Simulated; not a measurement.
# PbS (R3m): comparison of functionals at one structure, by script

How far apart do the functionals lie for PbS (R3m) at one structure? Wanted for PbS (R3m): a comparison of functionals at one structure.

Program: an electronic-structure code through its Python package. The levels of theory stand in the script. These are calculated values, not measurements.

## Step 1: The structure

It takes space group R3m (No. 160, trigonal). Conventional cell: a = 4.225 Å, b = 4.225 Å, c = 10.356 Å, α = 90.00°, β = 90.00°, γ = 120.00°. Pb (site symmetry 3m) has 6 S at 2.96 to 3.02 Å as nearest neighbours. Around S (site symmetry 3m) lie 6 Pb at 2.96 to 3.02 Å.

Input file pbs.extxyz:

```xyz
2
Lattice="2.11266171 1.2197458 3.45191625 -2.11266171 1.2197458 3.45191625 0.0 -2.43949161 3.45191625" Properties=species:S:1:pos:R:3 pbc="T T T"
Pb    0.00000000   -0.00000000   10.15449286
S     0.00000000   -0.00000000    4.91934881
```

## Step 2: The script

Contents of xc_pbs.py:

```python
"""One structure of PbS under several functionals."""

import dft as az

crystal = az.Crystal.from_extxyz("pbs.extxyz")

calculation = (
    crystal.calculation()
    .occupations(az.OccupationsMethod.FIXED)
    .kpoints(6)
    .stress()
)

rows = []
for value in ["blyp", "pbesol", "lda"]:
    report = calculation.functional(value).run(threads=1, pin="off").report
    rows.append((value, report["free_energy_ev"] / len(report["lattice"]["sites"]), report["n_iterations"], sum(report["stress_gpa"][i][i] for i in range(3)) / 3, report["n_kpoints"]))

print("  functional   F/atom (eV)    iterations       P (GPa)      k-points")
for row in rows:
    print(f"{str(row[0]):>12s}  {row[1]:12.5f}  {row[2]:12d}  {row[3]:12.3f}  {row[4]:12d}")
```

## Step 3: The run

The run is started by

```sh
> python xc_pbs.py
```

Log:

```text
DeckWarning: basis.ecutwfc = 420 eV, auto-derived from the records' recommended cutoffs: set by Pb (normal level)
  functional   F/atom (eV)    iterations       P (GPa)      k-points
        blyp   -6421.22264             7         4.382            32
      pbesol   -6320.45731             7        -2.063            32
         lda   -6236.45733             6        -3.745            32
```

(Warnings from the package without file and line.)

Wall time 12 s (1 thread of Arm Neoverse N1, shared host); peak memory 0.37 GiB.

## Step 4: The engine's runs

The 3 runs, in the order started:

| run | functional | energy (eV/atom) | pressure (GPa) | gap on the mesh (eV) | SCF cycles | CPU time (s) |
| --- | --- | --- | --- | --- | --- | --- |
| 1 | blyp | -6421.2226 | 4.38 | 0.58 | 7 | 4.1 |
| 2 | pbesol | -6320.4573 | -2.06 | 0.35 | 7 | 3.6 |
| 3 | lda | -6236.4573 | -3.74 | 0.33 | 6 | 3 |

Totals hang on method, basis and potentials, so only like runs compare.

## Step 5: Results

| quantity | value |
| --- | --- |
| runs compared | 3 |
| pressure at this cell | -3.7 (lda) to 4.4 GPa (blyp) |
| gap on the mesh | 0.33 (lda) to 0.58 eV (blyp) |

From lowest to highest: LDA (-3.7 GPa), PBEsol (-2.1 GPa) and BLYP (4.4 GPa). At a fixed cell a lower pressure usually means a smaller equilibrium volume, so LDA prefers the smallest cell and BLYP the largest. Gaps by band count in the reports: BLYP 0.58 eV, PBEsol 0.35 eV and LDA 0.33 eV. Reading the output:
- Pressure is positive in compression.
- Spin-orbit coupling, which matters for elements this heavy, is left out.
- The structure comes from a database of computed cells and needn't be a stable or known phase.
- Total energies of different functionals can't be compared; pressures, moments and gaps at this one structure can.
